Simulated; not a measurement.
**CH6AsGaO2: one molecule under many settings**

How do the results and run time of CH6AsGaO2 respond when the settings are drawn wide?

Method: the settings change from run to run; program: unnamed code, Gaussian basis.

## 1. The relaxed structure

The geometry comes from an earlier relaxation with PBE0-D4 in a triple-zeta def2 set; it is a stationary point, not always the lowest conformer.

SMILES `O[C](O)([GaH2])[AsH2]`, 11 atoms, charge 0, spin multiplicity 1.

Atoms are counted from 1 here; the program's logs count them from 0.

Bond lengths: O1–C2 1.406 Å, O1–H6 0.967 Å, C2–O3 1.411 Å, C2–Ga4 2.015 Å, C2–As5 1.996 Å, O3–H7 0.964 Å, Ga4–H8 1.566 Å, Ga4–H9 1.574 Å, As5–H10 1.530 Å, As5–H11 1.522 Å. Angles: C2–O1–H6 109.0°, O1–C2–O3 111.2°, O1–C2–Ga4 102.4°, O1–C2–As5 114.7°, O3–C2–Ga4 113.6°, O3–C2–As5 103.2°, Ga4–C2–As5 112.1°, C2–O3–H7 108.1°, C2–Ga4–H8 122.3°, C2–Ga4–H9 115.1°, H8–Ga4–H9 122.6°, C2–As5–H10 93.8°, C2–As5–H11 93.6°, H10–As5–H11 92.7°.

## 2. PBEsol/def2-mTZVPP

Options: a grid of angular degree 11, D4 dispersion, high accuracy.

The input, in.yaml:

```yaml
crystal:
  periodic: [false, false, false]
  atoms:
    - {symbol: O, position_ang: [-0.635999, 1.275190, 0.068463]}
    - {symbol: C, position_ang: [0.217404, 0.158977, 0.105081]}
    - {symbol: O, position_ang: [1.426813, 0.462250, 0.765728]}
    - {symbol: Ga, position_ang: [-0.902826, -1.212771, 1.065797]}
    - {symbol: As, position_ang: [0.825764, -0.485294, -1.683152]}
    - {symbol: H, position_ang: [-0.230227, 1.963145, -0.476914]}
    - {symbol: H, position_ang: [1.219590, 0.699419, 1.677115]}
    - {symbol: H, position_ang: [-1.752837, -2.283674, 0.301562]}
    - {symbol: H, position_ang: [-0.857776, -1.128496, 2.636710]}
    - {symbol: H, position_ang: [1.247468, 0.907441, -2.154494]}
    - {symbol: H, position_ang: [-0.557373, -0.356187, -2.305908]}
basis:
  gaussian: {orbitals: def2-mTZVPP, final_grid: {core_spheres: 5, valence_spheres: 4, degree: 11}}
hamiltonian: {xc: {name: PBEsol}, dispersion: d4}
accuracy: high
```

On the command line:

```
> dft run in.yaml --threads 4 --pin off --events-out ev --progress --plain --max-ram 10444MiB
```

Standard output:

```text
Functional definition: PBEsol
  name "PBEsol"
  cite "Perdew et al., Phys. Rev. Lett. 100, 136406 (2008) doi:10.1103/PhysRevLett.100.136406"
  cite "Perdew, Burke & Ernzerhof, Phys. Rev. Lett. 77, 3865 (1996) doi:10.1103/PhysRevLett.77.3865"
  parent pbesol
  exchange = pbesol_x
  correlation = pbesol_c
3434 factors; integrals over basis functions are off by at most 1.5e-8 eV
mean field evaluation 1: about -118315.7093 eV, gradient 8.0e1 eV
mean field evaluation 2: about -118218.8152 eV, gradient 2.0e2 eV
mean field evaluation 4: about -118325.7748 eV, gradient 1.3e1 eV
mean field evaluation 8: about -118326.0263 eV, gradient 2.1e-1 eV
mean field evaluation 16: about -118326.0216 eV, gradient 1.1e-3 eV
mean field -118326.02155547 eV, -4348.4010879054 hartree, gradient 8.9e-8 eV, S^2 0.000000; 0 other end points of the search recorded, 0 dependent functions left out
reference -118326.02156006 eV, -4348.4010880742 hartree; 46, 46 occupied and 123, 123 virtual orbitals, 3434 factors
Total energy: -118326.11884384 eV, -4348.4046631869 hartree
```

Wall time 3.7 s (4 threads of Intel Xeon at 2.80GHz, shared host); peak memory 0.68 GiB.

## 3. wPBEh/def2-mTZVP

Options: multiplicity 3, restricted open-shell orbitals, atoms shaken by 0.08 Å, high accuracy.

The input, in.yaml:

```yaml
crystal:
  periodic: [false, false, false]
  atoms:
    - {symbol: O, position_ang: [-0.640945, 1.215932, -0.020481]}
    - {symbol: C, position_ang: [0.173138, 0.087268, -0.057269]}
    - {symbol: O, position_ang: [1.398247, 0.512467, 0.791358]}
    - {symbol: Ga, position_ang: [-0.808806, -1.087694, 1.078386]}
    - {symbol: As, position_ang: [0.776259, -0.484363, -1.613803]}
    - {symbol: H, position_ang: [-0.209299, 1.975336, -0.553965]}
    - {symbol: H, position_ang: [1.234386, 0.737175, 1.675539]}
    - {symbol: H, position_ang: [-1.855765, -2.213565, 0.450682]}
    - {symbol: H, position_ang: [-0.919493, -1.144183, 2.579090]}
    - {symbol: H, position_ang: [1.158063, 0.871307, -2.118374]}
    - {symbol: H, position_ang: [-0.504738, -0.438055, -2.360452]}
basis:
  gaussian: {orbitals: def2-mTZVP}
magnetization: {spin_polarized: false, initial_magnetization: 2}
hamiltonian: {xc: {name: wPBEh}}
accuracy: high
output: {forces: true}
```

The command is unchanged.

Standard output:

```text
Functional definition: wPBEh
  name "wPBEh"
  cite "Heyd, Scuseria & Ernzerhof, J. Chem. Phys. 118, 8207 (2003) doi:10.1063/1.1564060"
  cite "Krukau, Vydrov, Izmaylov & Scuseria, J. Chem. Phys. 125, 224106 (2006) doi:10.1063/1.2404663"
  cite "Heyd & Scuseria, J. Chem. Phys. 120, 7274 (2004) doi:10.1063/1.1668634"
  cite "Ernzerhof & Perdew, J. Chem. Phys. 109, 3313 (1998) doi:10.1063/1.476928"
  cite "Perdew, Burke & Ernzerhof, Phys. Rev. Lett. 77, 3865 (1996) doi:10.1103/PhysRevLett.77.3865"
  parent pbe
  parameter a = 0.25
  parameter omega = 0.11/bohr
  exchange = wpbe_x - a*pbe_x_sr(omega) + a*exact_x_sr(omega)
  correlation = pbe_c
3104 factors; integrals over basis functions are off by at most 7.7e-9 eV
132 factors; integrals over basis functions are off by at most 2.5e-9 eV
mean field evaluation 1: about -118409.9888 eV, gradient 7.6e1 eV
mean field evaluation 2: about -118410.0224 eV, gradient 7.6e1 eV
mean field evaluation 4: about -118418.8077 eV, gradient 3.7e1 eV
mean field evaluation 8: about -118422.9122 eV, gradient 8.0e0 eV
mean field evaluation 16: about -118423.1162 eV, gradient 1.1e-1 eV
mean field evaluation 32: about -118422.9345 eV, gradient 7.3e-1 eV
mean field evaluation 64: about -118416.7064 eV, gradient 4.8e1 eV
mean field -118423.11632345 eV, -4351.9692548156 hartree, gradient 4.1e-8 eV, S^2 2.000000; 7 other end points of the search recorded, 0 dependent functions left out
the calculation of the forces begins
reference -118423.11632791 eV, -4351.9692549793 hartree; 47, 45 occupied and 110, 112 virtual orbitals, 3104 factors
Total energy: -118423.11632791 eV, -4351.9692549793 hartree
Atom 0 at    -0.640945     1.215932    -0.020481 Å, force     0.385813     1.324487    -1.705934 eV/Å
Atom 1 at     0.173138     0.087268    -0.057269 Å, force     0.182916     5.136666     5.521986 eV/Å
Atom 2 at     1.398247     0.512467     0.791358 Å, force    -0.344502    -2.283609    -4.153887 eV/Å
Atom 3 at    -0.808806    -1.087694     1.078386 Å, force    -0.794791    -2.176597     1.233096 eV/Å
Atom 4 at     0.776259    -0.484363    -1.613803 Å, force     2.775685    -2.650700    -4.264857 eV/Å
Atom 5 at    -0.209299     1.975336    -0.553965 Å, force    -0.601093    -1.218069     1.147146 eV/Å
Atom 6 at     1.234386     0.737175     1.675539 Å, force    -1.251183     0.664704     2.188158 eV/Å
Atom 7 at    -1.855765    -2.213565     0.450682 Å, force     0.219356     0.338630    -0.386941 eV/Å
Atom 8 at    -0.919493    -1.144183     2.579090 Å, force    -0.022684     0.124515     0.901013 eV/Å
Atom 9 at     1.158063     0.871307    -2.118374 Å, force     0.223166     0.771573    -0.316019 eV/Å
Atom 10 at    -0.504738    -0.438055    -2.360452 Å, force    -0.772683    -0.031600    -0.163761 eV/Å
Dipole moment:     0.122014     0.486124    -0.431128 e Å
```

It took 26 s on 4 threads of Intel Xeon at 2.80GHz, shared host; peak memory 1.2 GiB.

Largest force 7.544 eV/Å, dipole 3.18 D.

## 4. B97/def2-SVPD

Set apart from the defaults: charge +1, multiplicity 2, restricted open-shell orbitals.

The input, in.yaml:

```yaml
crystal:
  periodic: [false, false, false]
  atoms:
    - {symbol: O, position_ang: [-0.635999, 1.275190, 0.068463]}
    - {symbol: C, position_ang: [0.217404, 0.158977, 0.105081]}
    - {symbol: O, position_ang: [1.426813, 0.462250, 0.765728]}
    - {symbol: Ga, position_ang: [-0.902826, -1.212771, 1.065797]}
    - {symbol: As, position_ang: [0.825764, -0.485294, -1.683152]}
    - {symbol: H, position_ang: [-0.230227, 1.963145, -0.476914]}
    - {symbol: H, position_ang: [1.219590, 0.699419, 1.677115]}
    - {symbol: H, position_ang: [-1.752837, -2.283674, 0.301562]}
    - {symbol: H, position_ang: [-0.857776, -1.128496, 2.636710]}
    - {symbol: H, position_ang: [1.247468, 0.907441, -2.154494]}
    - {symbol: H, position_ang: [-0.557373, -0.356187, -2.305908]}
basis:
  gaussian: {orbitals: def2-SVPD}
total_charge: 1
magnetization: {spin_polarized: false, initial_magnetization: 1}
hamiltonian: {xc: {name: B97}}
```

The command is unchanged.

Standard output:

```text
Functional definition: B97
  name "B97"
  cite "Becke, J. Chem. Phys. 107, 8554 (1997) doi:10.1063/1.475007"
  parameter cx = 0.1943
  parameter cx0 = 0.8094
  parameter cx1 = 0.5073
  parameter cx2 = 0.7481
  parameter css0 = 0.1737
  parameter css1 = 2.3487
  parameter css2 = -2.4868
  parameter cos0 = 0.9454
  parameter cos1 = 0.7471
  parameter cos2 = -4.5961
  exchange = spin_sum(e_x_unif_s*poly(b97_u_x, cx0, cx1, cx2)) + cx*exact_x
  correlation = spin_sum(e_c_pw_same_spin*poly(b97_u_same, css0, css1, css2))
      + integral(e_c_pw_opposite_spin*poly(b97_u_opposite, cos0, cos1, cos2))
1846 factors; integrals over basis functions are off by at most 9.9e-4 eV
mean field evaluation 1: about -118394.3454 eV, gradient 9.2e1 eV
mean field evaluation 2: about -118394.3805 eV, gradient 9.2e1 eV
mean field evaluation 4: about -118409.7929 eV, gradient 2.9e1 eV
mean field evaluation 8: about -118413.3153 eV, gradient 2.6e0 eV
mean field evaluation 16: about -118413.3468 eV, gradient 2.5e-2 eV
mean field evaluation 32: about -118412.6699 eV, gradient 4.8e0 eV
mean field evaluation 64: about -118412.6670 eV, gradient 1.4e1 eV
mean field -118413.34681541 eV, -4351.6102320170 hartree, gradient 2.2e-5 eV, S^2 0.750000; 4 other end points of the search recorded, 0 dependent functions left out
reference -118413.34684882 eV, -4351.6102332449 hartree; 46, 45 occupied and 144, 145 virtual orbitals, 1846 factors
Total energy: -118413.34684882 eV, -4351.6102332449 hartree
```

Run time: 19 s. Hardware: 4 threads of Intel Xeon at 2.80GHz, shared host; peak memory 1.2 GiB.

## 5. CCSD/STO-3G

Changes to in.yaml since step 4:

```diff
@@ -15,5 +15,4 @@
 basis:
-  gaussian: {orbitals: def2-SVPD}
-total_charge: 1
-magnetization: {spin_polarized: false, initial_magnetization: 1}
-hamiltonian: {xc: {name: B97}}
+  gaussian: {orbitals: STO-3G}
+hamiltonian: {xc: {name: HF}}
+correlation: {method: ccsd}
```

The command is unchanged.

Standard output:

```text
Functional definition: HF
  name "HF"
  cite "Fock, Z. Phys. 61, 126 (1930) doi:10.1007/BF01340294"
  parent pbe
  exchange = exact_x
  correlation = 0
669 factors; integrals over basis functions are off by at most 5.9e-5 eV
mean field evaluation 1: about -116969.7451 eV, gradient 2.9e1 eV
mean field evaluation 2: about -116969.9453 eV, gradient 2.9e1 eV
mean field evaluation 4: about -116973.0896 eV, gradient 2.2e0 eV
mean field evaluation 8: about -116973.1182 eV, gradient 8.1e-2 eV
mean field evaluation 16: about -116973.1175 eV, gradient 8.9e-6 eV
mean field evaluation 32: about -116973.1175 eV, gradient 1.7e-2 eV
mean field evaluation 64: about -116973.0908 eV, gradient 5.9e-1 eV
mean field evaluation 96: about -116962.4644 eV, gradient 1.2e1 eV
mean field -116973.11753933 eV, -4298.6827823436 hartree, gradient 8.9e-6 eV, S^2 0.000000; 8 other end points of the search recorded, 0 dependent functions left out; unrestricted orbitals would lower it
mean field evaluation 128: about -116975.9854 eV, gradient 7.5e-3 eV
mean field evaluation 160: about -116972.7824 eV, gradient 7.1e0 eV
mean field evaluation 192: about -116975.9828 eV, gradient 7.5e-3 eV
mean field evaluation 224: about -116973.9581 eV, gradient 3.2e0 eV
mean field evaluation 256: about -116973.1174 eV, gradient 1.4e-2 eV
mean field evaluation 288: about -116975.9839 eV, gradient 8.3e-3 eV
mean field evaluation 320: about -116969.7185 eV, gradient 8.9e0 eV
mean field evaluation 352: about -116972.8955 eV, gradient 1.9e-1 eV
mean field evaluation 384: about -116973.1175 eV, gradient 1.2e-3 eV
mean field evaluation 416: about -116973.1175 eV, gradient 7.5e-3 eV
mean field evaluation 448: about -116972.8877 eV, gradient 3.5e-1 eV
unrestricted determinant -116975.98544772 eV, -4298.7881760332 hartree, S^2 1.0234
21 core orbitals not correlated: weight in the atoms' cores, before any rotation towards them, 1.000 or more for the frozen orbitals, at most 0.000 for the correlated occupied ones
reference -116973.11753933 eV, -4298.6827823436 hartree; 25, 25 occupied and 11, 11 virtual orbitals, 669 factors
second order -5.50511696 eV of doubles, -0.00000000 eV of singles
cycle   1  -6.46437960 eV  change   -9.6e-1 eV  update   1.2e-1
cycle   2  -6.99177294 eV  change   -5.3e-1 eV  update   5.0e-2
cycle   3  -7.17163641 eV  change   -1.8e-1 eV  update   4.0e-2
cycle   4  -7.18777530 eV  change   -1.6e-2 eV  update   2.7e-2
cycle   5  -7.18786207 eV  change   -8.7e-5 eV  update   2.8e-2
cycle   6  -7.18753891 eV  change    3.2e-4 eV  update   2.7e-2
cycle   7  -7.18008890 eV  change    7.5e-3 eV  update   2.0e-2
cycle   8  -7.17874726 eV  change    1.3e-3 eV  update   1.3e-2
cycle   9  -7.17774808 eV  change    1.0e-3 eV  update   7.6e-3
cycle  10  -7.17789470 eV  change   -1.5e-4 eV  update   4.1e-3
cycle  11  -7.17919015 eV  change   -1.3e-3 eV  update   3.6e-3
cycle  12  -7.17944393 eV  change   -2.5e-4 eV  update   3.5e-3
cycle  13  -7.17768303 eV  change    1.8e-3 eV  update   3.6e-3
cycle  14  -7.17772928 eV  change   -4.6e-5 eV  update   2.6e-3
cycle  15  -7.17873973 eV  change   -1.0e-3 eV  update   1.4e-3
cycle  16  -7.17931173 eV  change   -5.7e-4 eV  update   8.4e-4
cycle  17  -7.17949887 eV  change   -1.9e-4 eV  update   5.3e-4
cycle  18  -7.17949607 eV  change    2.8e-6 eV  update   4.3e-4
cycle  19  -7.17949116 eV  change    4.9e-6 eV  update   4.2e-4
cycle  20  -7.17950338 eV  change   -1.2e-5 eV  update   4.2e-4
cycle  21  -7.17953006 eV  change   -2.7e-5 eV  update   4.1e-4
cycle  22  -7.17949736 eV  change    3.3e-5 eV  update   4.1e-4
cycle  23  -7.17952420 eV  change   -2.7e-5 eV  update   4.2e-4
cycle  24  -7.17950713 eV  change    1.7e-5 eV  update   4.1e-4
cycle  25  -7.17951725 eV  change   -1.0e-5 eV  update   4.1e-4
cycle  26  -7.17941761 eV  change    1.0e-4 eV  update   4.0e-4
cycle  27  -7.17927936 eV  change    1.4e-4 eV  update   3.6e-4
cycle  28  -7.17916523 eV  change    1.1e-4 eV  update   2.7e-4
cycle  29  -7.17914239 eV  change    2.3e-5 eV  update   2.3e-4
cycle  30  -7.17916754 eV  change   -2.5e-5 eV  update   2.2e-4
cycle  31  -7.17911975 eV  change    4.8e-5 eV  update   2.3e-4
cycle  32  -7.17919360 eV  change   -7.4e-5 eV  update   2.1e-4
cycle  33  -7.17929180 eV  change   -9.8e-5 eV  update   1.8e-4
cycle  34  -7.17931980 eV  change   -2.8e-5 eV  update   1.5e-4
cycle  35  -7.17931628 eV  change    3.5e-6 eV  update   1.4e-4
cycle  36  -7.17934114 eV  change   -2.5e-5 eV  update   1.4e-4
cycle  37  -7.17933010 eV  change    1.1e-5 eV  update   1.5e-4
cycle  38  -7.17932068 eV  change    9.4e-6 eV  update   1.4e-4
cycle  39  -7.17931854 eV  change    2.1e-6 eV  update   1.4e-4
cycle  40  -7.17932504 eV  change   -6.5e-6 eV  update   1.4e-4
cycle  41  -7.17932317 eV  change    1.9e-6 eV  update   1.4e-4
cycle  42  -7.17934078 eV  change   -1.8e-5 eV  update   1.4e-4
cycle  43  -7.17939897 eV  change   -5.8e-5 eV  update   1.3e-4
cycle  44  -7.17942536 eV  change   -2.6e-5 eV  update   1.2e-4
cycle  45  -7.17943184 eV  change   -6.5e-6 eV  update   1.1e-4
cycle  46  -7.17943087 eV  change    9.6e-7 eV  update   1.1e-4
cycle  47  -7.17943069 eV  change    1.8e-7 eV  update   1.1e-4
cycle  48  -7.17943011 eV  change    5.8e-7 eV  update   1.0e-4
cycle  49  -7.17944043 eV  change   -1.0e-5 eV  update   1.0e-4
cycle  50  -7.17942975 eV  change    1.1e-5 eV  update   1.0e-4
cycle  51  -7.17942770 eV  change    2.0e-6 eV  update   1.0e-4
cycle  52  -7.17942625 eV  change    1.4e-6 eV  update   8.8e-5
cycle  53  -7.17942679 eV  change   -5.3e-7 eV  update   8.1e-5
cycle  54  -7.17943053 eV  change   -3.7e-6 eV  update   8.0e-5
cycle  55  -7.17942250 eV  change    8.0e-6 eV  update   8.2e-5
cycle  56  -7.17943408 eV  change   -1.2e-5 eV  update   8.2e-5
cycle  57  -7.17942659 eV  change    7.5e-6 eV  update   8.3e-5
cycle  58  -7.17943399 eV  change   -7.4e-6 eV  update   8.5e-5
cycle  59  -7.17944857 eV  change   -1.5e-5 eV  update   8.1e-5
cycle  60  -7.17944176 eV  change    6.8e-6 eV  update   8.2e-5
cycle  61  -7.17945960 eV  change   -1.8e-5 eV  update   7.7e-5
cycle  62  -7.17946306 eV  change   -3.5e-6 eV  update   7.0e-5
cycle  63  -7.17945848 eV  change    4.6e-6 eV  update   7.0e-5
cycle  64  -7.17946469 eV  change   -6.2e-6 eV  update   7.1e-5
cycle  65  -7.17949552 eV  change   -3.1e-5 eV  update   6.8e-5
cycle  66  -7.17951041 eV  change   -1.5e-5 eV  update   5.2e-5
Total energy: -116980.29704974 eV, -4298.9466244846 hartree
```

It took 18 s on 4 threads of Intel Xeon at 2.80GHz, shared host; peak memory 0.53 GiB.

T1 0.020.

## 6. wB97X-V/pcseg-2

This run has a grid of angular degree 23, high accuracy.

Changes to in.yaml since step 5:

```diff
@@ -15,4 +15,5 @@
 basis:
-  gaussian: {orbitals: STO-3G}
-hamiltonian: {xc: {name: HF}}
-correlation: {method: ccsd}
+  gaussian: {orbitals: pcseg-2, final_grid: {core_spheres: 8, valence_spheres: 7, degree: 23}}
+hamiltonian: {xc: {name: wB97X-V}}
+accuracy: high
+output: {forces: true}
```

Launched as before.

Standard output:

```text
Functional definition: wB97X-V
  name "wB97X-V"
  cite "Mardirossian & Head-Gordon, Phys. Chem. Chem. Phys. 16, 9904 (2014) doi:10.1039/C3CP54374A"
  cite "Becke, J. Chem. Phys. 107, 8554 (1997) doi:10.1063/1.475007"
  cite "Vydrov & Van Voorhis, J. Chem. Phys. 133, 244103 (2010) doi:10.1063/1.3521275"
  parameter omega = 0.3/bohr
  parameter cx = 0.167
  parameter cx1 = 0.603
  parameter cx2 = 1.194
  parameter css0 = 0.556
  parameter css1 = -0.257
  parameter cos0 = 1.219
  parameter cos1 = -1.850
  parameter b = 6.0
  parameter c = 0.01
  exchange = spin_sum(e_x_unif_sr(omega)*poly(b97_u_x, 1 - cx, cx1, cx2)) + cx*exact_x_sr(omega) + exact_x_lr(omega)
  correlation = spin_sum(e_c_pw_same_spin*poly(b97_u_same, css0, css1))
      + integral(e_c_pw_opposite_spin*poly(b97_u_opposite, cos0, cos1)) + vv10(b, c)
4640 factors; integrals over basis functions are off by at most 1.3e-8 eV
589 factors; integrals over basis functions are off by at most 4.9e-9 eV
mean field evaluation 1: about -118433.4998 eV, gradient 5.7e1 eV
mean field evaluation 2: about -118433.4077 eV, gradient 6.0e1 eV
mean field evaluation 4: about -118439.1009 eV, gradient 1.5e0 eV
mean field evaluation 8: about -118439.2236 eV, gradient 1.2e-1 eV
mean field evaluation 16: about -118439.2236 eV, gradient 2.6e-4 eV
mean field -118439.22364432 eV, -4352.5611879396 hartree, gradient 4.4e-8 eV, S^2 0.000000; 0 other end points of the search recorded, 0 dependent functions left out
the calculation of the forces begins
reference -118439.22364406 eV, -4352.5611879301 hartree; 46, 46 occupied and 214, 214 virtual orbitals, 4640 factors
Total energy: -118439.22364406 eV, -4352.5611879301 hartree
Atom 0 at    -0.635999     1.275190     0.068463 Å, force    -0.089165     0.328837    -0.095184 eV/Å
Atom 1 at     0.217404     0.158977     0.105081 Å, force    -0.074735    -0.556773    -0.185211 eV/Å
Atom 2 at     1.426813     0.462250     0.765728 Å, force     0.190333     0.129839     0.239683 eV/Å
Atom 3 at    -0.902826    -1.212771     1.065797 Å, force    -0.022785    -0.031867     0.067064 eV/Å
Atom 4 at     0.825764    -0.485294    -1.683152 Å, force    -0.141178     0.234884     0.012793 eV/Å
Atom 5 at    -0.230227     1.963145    -0.476914 Å, force    -0.064831    -0.032651     0.047880 eV/Å
Atom 6 at     1.219590     0.699419     1.677115 Å, force     0.058422    -0.013470    -0.050817 eV/Å
Atom 7 at    -1.752837    -2.283674     0.301562 Å, force     0.068154     0.095330     0.048587 eV/Å
Atom 8 at    -0.857776    -1.128496     2.636710 Å, force    -0.006969    -0.003100    -0.125861 eV/Å
Atom 9 at     1.247468     0.907441    -2.154494 Å, force    -0.000687    -0.107832     0.025542 eV/Å
Atom 10 at    -0.557373    -0.356187    -2.305908 Å, force     0.083440    -0.043198     0.015524 eV/Å
Dipole moment:    -0.093472     0.125753     0.075044 e Å
```

Wall time 39 s (4 threads of Intel Xeon at 2.80GHz, shared host); peak memory 2.6 GiB.

Largest force 0.592 eV/Å, dipole 0.83 D.

## 7. B2PLYP/aug-pcseg-2

Set apart from the defaults: a grid of angular degree 23.

Changes to in.yaml since step 6:

```diff
@@ -15,5 +15,3 @@
 basis:
-  gaussian: {orbitals: pcseg-2, final_grid: {core_spheres: 8, valence_spheres: 7, degree: 23}}
-hamiltonian: {xc: {name: wB97X-V}}
-accuracy: high
-output: {forces: true}
+  gaussian: {orbitals: aug-pcseg-2, final_grid: {core_spheres: 8, valence_spheres: 7, degree: 23}}
+hamiltonian: {xc: {name: B2PLYP}}
```

The command is unchanged.

Standard output:

```text
Functional definition: B2PLYP
  name "B2PLYP"
  cite "Grimme, J. Chem. Phys. 124, 034108 (2006) doi:10.1063/1.2148954"
  cite "Becke, Phys. Rev. A 38, 3098 (1988) doi:10.1103/PhysRevA.38.3098"
  cite "Lee, Yang & Parr, Phys. Rev. B 37, 785 (1988) doi:10.1103/PhysRevB.37.785"
  parameter a = 0.53
  parameter c = 0.27
  exchange = (1 - a)*b88_x + a*exact_x
  correlation = (1 - c)*lyp_c + c*(mp2_os + mp2_ss)
2440 factors; integrals over basis functions are off by at most 9.7e-4 eV
mean field evaluation 1: about -118410.8323 eV, gradient 5.6e1 eV
mean field evaluation 2: about -118410.9428 eV, gradient 5.6e1 eV
mean field evaluation 4: about -118416.5900 eV, gradient 3.5e0 eV
mean field evaluation 8: about -118416.6309 eV, gradient 4.7e-1 eV
mean field evaluation 16: about -118416.6314 eV, gradient 4.6e-4 eV
mean field -118416.63138616 eV, -4351.7309377659 hartree, gradient 4.3e-6 eV, S^2 0.000000; 0 other end points of the search recorded, 0 dependent functions left out
21 core orbitals not correlated: weight in the atoms' cores, before any rotation towards them, 1.000 or more for the frozen orbitals, at most 0.000 for the correlated occupied ones
reference -118416.63161134 eV, -4351.7309460411 hartree; 25, 25 occupied and 348, 348 virtual orbitals, 2440 factors
second order -34.73609457 eV of doubles, -0.00000000 eV of singles
Total energy: -118426.01035688 eV, -4352.0756085823 hartree
```

Wall time 20 s (4 threads of Intel Xeon at 2.80GHz, shared host); peak memory 2.4 GiB.

(Part 1 of 2 ends here.)
